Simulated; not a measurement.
# Li2Pt (P6/mmm): convergence with smearing width

Aim: find how far smearing width must go before the results for Li2Pt settle, at r2SCAN. This setting moves, with any that are tied to it; all else stays.

Program: an electronic-structure code. These are calculated values, not measurements. Logs are shortened: lines on timing, memory, paths and dates and some standing lists are left out, and cuts for length are marked.

## (1) The crystal as given

Symmetry: P6/mmm, No. 191, hexagonal system. Conventional cell: a = 4.186 Å, b = 4.186 Å, c = 2.661 Å, α = 90.00°, β = 90.00°, γ = 120.00°. Around Pt (site symmetry 6/mmm) lie 2 Pt at 2.66 Å and 12 Li at 2.76 Å. Li (site symmetry -6m2) has 5 Li at 2.42 to 2.66 Å and 6 Pt at 2.76 Å as nearest neighbours.

## (2) With smearing width 0.3 eV

input.yaml reads:

```yaml
crystal:
  lattice:
    - [4.186, 0.0, 0.0]
    - [-2.093, 3.6251823402, 0.0]
    - [0.0, 0.0, 2.661]
  atoms:
    - { symbol: Pt, position: [0.0, 0.0, 0.0] }
    - { symbol: Li, position: [0.6666666667, 0.3333333333, 0.5] }
    - { symbol: Li, position: [0.3333333333, 0.6666666667, 0.5] }
hamiltonian:
  xc: r2scan
  pseudopotentials: { kind: nc }
kpoints:
  mp_grid: { grid: [6, 6, 8] }
scf:
  occupations: { method: fermi_dirac, width: 0.3 }
output:
  forces: true
  stress: true
  eigenvalues: true
```

Potentials or basis: NC.

Command:

```console
$ dft run input.yaml --threads 2 --pin off --max-ram 5632MiB --backend cpu --events-out ev --progress --plain --runs-dir out
```

The log of the run:

```text
Warning: RAYON_NUM_THREADS=2 ignored (pool sized by the plan → 2); use --threads N
band count auto-derived: 17 (N_el = 24.0; filled up to band 12; 16 by the electrons, moments and atoms)
Engine: dft, aarch64-unknown-linux-gnu
Pseudopotentials: kind: nc
Pseudopotential: Pt, nc, valence charge 18, recommended cutoff 1142.878222 eV (normal), Pt.nc.paw
Pseudopotential: Li, nc, valence charge 3, recommended cutoff 1034.032677 eV (normal), Li.nc.paw
Functional definition: r2SCAN
  parameter k0 = 0.174
  parameter k1 = 0.065
  parameter a1 = 4.9479
  exchange = r2scan_x(k0 = k0, k1 = k1, a1 = a1)
  correlation = r2scan_c
Crystal: 3 atoms, lattice volume = 40.381 Å³
Basis set: ecut = 1142.878222 eV, 3567 PW (Γ), exchange–correlation on 192×192×120 points (64 copies of the dense FFT grid, shifted against one another)
Bands: 17, of which v1, the nominal top of the filled ones, is band 12 counted from 1 (11 counted from 0)
Symmetry: 24 space group operations
Space group: P6/mmm (ITA 191), of the structure as read, at distance tolerance 3.4e-5 Å
k-points: 35 of 288
Non-local potential: Pt, projectors of the file, l = 0: 2, l = 1: 2, l = 2: 2, l = 3: 2
Non-local potential: Li, projectors of the file, l = 0: 2, l = 1: 2
Initial density: superposition of atomic densities (chi_scale 0.1, normalization cell, long waves kept (reshape's long-wave potential 0.00 eV rms))
Initial wavefunctions: pseudopotential atomic-orbital guess
Functional: x = r2scan, c = r2scan; τ floored in thin density (d = 2e-4 eV/Å³)
SCF iter   1: F=—  HF=-4090.850406 eV  |F-HF|=—  |Δ(HF+E_count)|=         —  Δρ=1.59e-1  dr2=1.61e1  dr2_τ=5.06e0  ethr=3.10e-3  ⟨swp⟩=4.4  Hψ=2718  notcnv=0
preconditioner: auto → none  [metal: Δε(μ)=0.150 eV  Ē_g=8.283 eV  σ=0.300 eV  W_gap=0.12  n_scr=8 (ndim 8)  ℏωp=20.2 eV  f_vac=0.000  D(μ)=1.56/eV (n_scr^D=8)  sad-step TF]
SCF iter   2: F=—  HF=-4088.146098 eV  |F-HF|=—  |Δ(HF+E_count)|=    2.70e0  Δρ=3.02e-2  dr2=1.64e-1  dr2_τ=4.99e0  ethr=3.10e-3  ⟨swp⟩=3.0  Hψ=1544  notcnv=0
SCF iter   3: F=—  HF=-4088.221358 eV  |F-HF|=—  |Δ(HF+E_count)|=   7.53e-2  Δρ=1.08e-2  dr2=1.94e-2  dr2_τ=8.00e-3  ethr=6.83e-4  ⟨swp⟩=2.0  Hψ=1414  notcnv=0
SCF iter   4: F=—  HF=-4088.219699 eV  |F-HF|=—  |Δ(HF+E_count)|=   1.66e-3  Δρ=2.05e-3  dr2=7.43e-4  dr2_τ=1.21e-3  ethr=8.07e-5  ⟨swp⟩=2.1  Hψ=877  notcnv=0
SCF iter   5: F=—  HF=-4088.220307 eV  |F-HF|=—  |Δ(HF+E_count)|=   6.08e-4  Δρ=2.50e-4  dr2=1.00e-5  dr2_τ=1.28e-5  ethr=3.10e-6  ⟨swp⟩=2.1  Hψ=901  notcnv=0
SCF iter   6: F=—  HF=-4088.220321 eV  |F-HF|=—  |Δ(HF+E_count)|=   1.40e-5  Δρ=5.55e-5  dr2=1.52e-6  dr2_τ=9.18e-7  ethr=4.17e-8  ⟨swp⟩=2.0  Hψ=1012  notcnv=0
SCF iter   7: F=-4088.220321 eV  HF=-4088.220321 eV  |F-HF|=4.39e-8  |Δ(HF+E_count)|=   9.05e-8  Δρ=9.06e-6  dr2=6.64e-8  dr2_τ=9.98e-9  ethr=4.17e-10  ⟨swp⟩=5.6  Hψ=3375  notcnv=0
SCF 1 converged in 7 iterations: F = -4088.220321 eV  dr2 = 6.64e-8
SCF converged after 7 iterations
Free energy (F): -4088.220321 eV
Harris-Foulkes:  -4088.220321 eV  (|F-HF|=4.39e-8)
Internal energy: -4087.983792 eV  (E = F + TS)
E sigma→0 (E₀):  -4088.102056 eV
Entropy (-TS):   -0.236529 eV (-78.843 meV/atom)
Fermi energy:    9.928473 eV
--- Per-component energies (eV) ---
  E_band       = -504.155652
  E_kinetic    = 1310.356802
  E_local      = -3198.395959  (includes V_loc(G=0)·N_el)
  E_nonlocal   = 0.443800
  E_hartree    = 1004.573463
  E_xc         = -892.454231
  E_vxc        = -668.438465  (∫ρ·V_xc dr)
  E_vtau       = 42.717566  (kinetic-family band-sum trace: ∫τ·v_τ [+ j·A + Jᵃ·Aᵃ] dr)
  E_ewald      = -2312.507667
  E_smearing   = -0.236529  (= −TS)
  E_closure    = -0.000000  (closes the sum)
  Σ components = -4088.220321   (vs F -4088.220321, Δ=0.00e0)
--- Forces (eV/Å), atoms counted from 1 ---
  atom   1  Pt    -0.00000000    -0.00000000     0.00000000
  atom   2  Li    -0.00000000     0.00000000     0.00000000
  atom   3  Li     0.00000000    -0.00000000     0.00000000
  max |Σ_I F_I| component: 1.16e-18 eV/Å
--- Stress (GPa, compression-positive) ---
       -0.503601      -0.000000       0.000000
        0.000000      -0.503601       0.000000
        0.000000       0.000000      -0.156677
  P = ⅓ Tr σ = -0.3880 GPa (-3.880 kbar)
--- Band table (eV; the first three rows and the last of 35) ---
  k-point 0: bands = ["-89.7866", "-43.3423", "-43.3423", "-43.2347", "-37.3120", "-37.2105", "3.0250", "5.4172", "6.5022", "6.5022", "9.2866", "9.2866", "13.9881", "13.9881", "17.0569", "17.0569", "19.8714"]
  k-point 1: bands = ["-89.7832", "-43.3362", "-43.3362", "-43.2977", "-37.3075", "-37.2071", "3.5105", "5.7544", "6.6528", "6.6528", "8.5354", "8.5354", "14.9786", "14.9786", "17.1088", "17.1088", "19.5914"]
  k-point 2: bands = ["-89.7751", "-43.4481", "-43.3213", "-43.3213", "-37.2965", "-37.1987", "4.5794", "6.9469", "7.0425", "7.0425", "7.2798", "7.2798", "17.0063", "17.0063", "17.1679", "17.2287", "17.2287"]
  k-point 34: bands = ["-89.7635", "-43.6558", "-43.3015", "-43.3015", "-37.2344", "-37.2344", "5.6739", "5.6739", "7.6278", "7.6278", "8.5605", "11.2996", "12.5548", "12.5548", "15.3445", "18.4091", "18.4091"]
```

Run time: 4.9 s. Hardware: 2 threads of Arm Neoverse V2, shared host; peak memory 0.64 GiB.

What came out:

```yaml
Free_energy: -4088.2203 eV
Pressure: -0.4 GPa
Band_gap_on_the_k_mesh: none (metal or under the smearing width)
```

## (3) With smearing width 0.2 eV

Changes to input.yaml since step 2:

```diff
@@ -15,3 +15,3 @@
 scf:
-  occupations: { method: fermi_dirac, width: 0.3 }
+  occupations: { method: fermi_dirac, width: 0.2 }
 output:
```

Potentials or basis: NC.

Command:

```console
$ dft run input.yaml --threads 2 --pin off --max-ram 5632MiB --backend cpu --events-out ev --progress --plain --runs-dir out
```

It took 4.7 s on 2 threads of Arm Neoverse V2, shared host; peak memory 0.64 GiB.

What came out:

```yaml
Free_energy: -4088.1585 eV
Pressure: -0.5 GPa
Band_gap_on_the_k_mesh: none (metal or under the smearing width)
```

## (4) With smearing width 0.15 eV

Changes to input.yaml since step 3:

```diff
@@ -15,3 +15,3 @@
 scf:
-  occupations: { method: fermi_dirac, width: 0.2 }
+  occupations: { method: fermi_dirac, width: 0.15 }
 output:
```

Command:

```console
$ dft run input.yaml --threads 2 --pin off --max-ram 5632MiB --backend cpu --events-out ev --progress --plain --runs-dir out
```

It took 4.5 s on 2 threads of Arm Neoverse V2, shared host; peak memory 0.64 GiB.

Results:

| Property | Result |
| --- | --- |
| Free energy | -4088.1395 eV |
| Pressure | -0.5 GPa |
| Band gap on the k mesh | none (metal or under the smearing width) |

## (5) With smearing width 0.1 eV

Changes to input.yaml since step 4:

```diff
@@ -15,3 +15,3 @@
 scf:
-  occupations: { method: fermi_dirac, width: 0.15 }
+  occupations: { method: fermi_dirac, width: 0.1 }
 output:
```

Command:

```console
$ dft run input.yaml --threads 2 --pin off --max-ram 5632MiB --backend cpu --events-out ev --progress --plain --runs-dir out
```

Run time: 4.5 s. Hardware: 2 threads of Arm Neoverse V2, shared host; peak memory 0.64 GiB.

What came out:

```
Free energy            : -4088.1276 eV
Pressure               : -0.5 GPa
Band gap on the k mesh : none (metal or under the smearing width)
```

## (6) With smearing width 0.05 eV

Changes to input.yaml since step 5:

```diff
@@ -15,3 +15,3 @@
 scf:
-  occupations: { method: fermi_dirac, width: 0.1 }
+  occupations: { method: fermi_dirac, width: 0.05 }
 output:
```

Potentials or basis: NC.

Command:

```console
$ dft run input.yaml --threads 2 --pin off --max-ram 5632MiB --backend cpu --events-out ev --progress --plain --runs-dir out
```

It took 4.5 s on 2 threads of Arm Neoverse V2, shared host; peak memory 0.64 GiB.

Results (log left out):

| Property | Result |
| --- | --- |
| Free energy | -4088.1206 eV |
| Pressure | -0.5 GPa |
| Band gap on the k mesh | none (metal or under the smearing width) |

## (7) With smearing width 0.025 eV

Changes to input.yaml since step 6:

```diff
@@ -15,3 +15,3 @@
 scf:
-  occupations: { method: fermi_dirac, width: 0.05 }
+  occupations: { method: fermi_dirac, width: 0.025 }
 output:
```

Command:

```console
$ dft run input.yaml --threads 2 --pin off --max-ram 5632MiB --backend cpu --events-out ev --progress --plain --runs-dir out
```

It took 4.5 s on 2 threads of Arm Neoverse V2, shared host; peak memory 0.64 GiB.

Results (log left out):

* Free energy: -4088.1182 eV
* Pressure: -0.5 GPa
* Band gap on the k mesh: none (metal or under the smearing width)

## (8) With smearing width 0.01 eV

Changes to input.yaml since step 7:

```diff
@@ -15,3 +15,3 @@
 scf:
-  occupations: { method: fermi_dirac, width: 0.025 }
+  occupations: { method: fermi_dirac, width: 0.01 }
 output:
```

Command:

```console
$ dft run input.yaml --threads 2 --pin off --max-ram 5632MiB --backend cpu --events-out ev --progress --plain --runs-dir out
```

It took 4.5 s on 2 threads of Arm Neoverse V2, shared host; peak memory 0.64 GiB.

The run converged. Its results:

```
Free energy            : -4088.1170 eV
Pressure               : -0.5 GPa
Band gap on the k mesh : none (metal or under the smearing width)
```

## (9) With smearing width 0.005 eV

Changes to input.yaml since step 8:

```diff
@@ -15,3 +15,3 @@
 scf:
-  occupations: { method: fermi_dirac, width: 0.01 }
+  occupations: { method: fermi_dirac, width: 0.005 }
 output:
```

Potentials or basis: NC.

Command:

```console
$ dft run input.yaml --threads 2 --pin off --max-ram 5632MiB --backend cpu --events-out ev --progress --plain --runs-dir out
```

It took 6.2 s on 2 threads of Arm Neoverse V2, shared host; peak memory 0.64 GiB.

Results (log left out):

| Item | Value |
| --- | --- |
| Free energy | -4088.1165 eV |
| Pressure | -0.5 GPa |
| Band gap on the k mesh | none (metal or under the smearing width) |

## (10) Summary

| smearing width | energy less the tightest run, at zero smearing (meV/atom) | pressure (GPa) | SCF cycles | CPU time (s) | peak memory (GiB) |
| --- | --- | --- | --- | --- | --- |
| 0.3 eV | 4.75 | -0.39 | 7 | 9.6 | 0.64 |
| 0.2 eV | 1.10 | -0.48 | 7 | 9.3 | 0.64 |
| 0.15 eV | -0.10 | -0.50 | 7 | 8.8 | 0.64 |
| 0.1 eV | -0.78 | -0.51 | 7 | 8.8 | 0.64 |
| 0.05 eV | -0.54 | -0.52 | 7 | 8.8 | 0.64 |
| 0.025 eV | -0.28 | -0.52 | 7 | 8.9 | 0.64 |
| 0.01 eV | -0.07 | -0.52 | 7 | 8.8 | 0.64 |
| 0.005 eV | 0.00 | -0.52 | 10 | 12 | 0.64 |

Against the tightest run, the energy stays within 1 meV/atom from 0.15 eV on; the pressure stays within 0.1 GPa from 0.2 eV on. Narrower smearing needs a denser k mesh, so at a fixed mesh the narrowest width isn't the most accurate. The tightest run that finished is the yardstick and may itself not be fully converged.

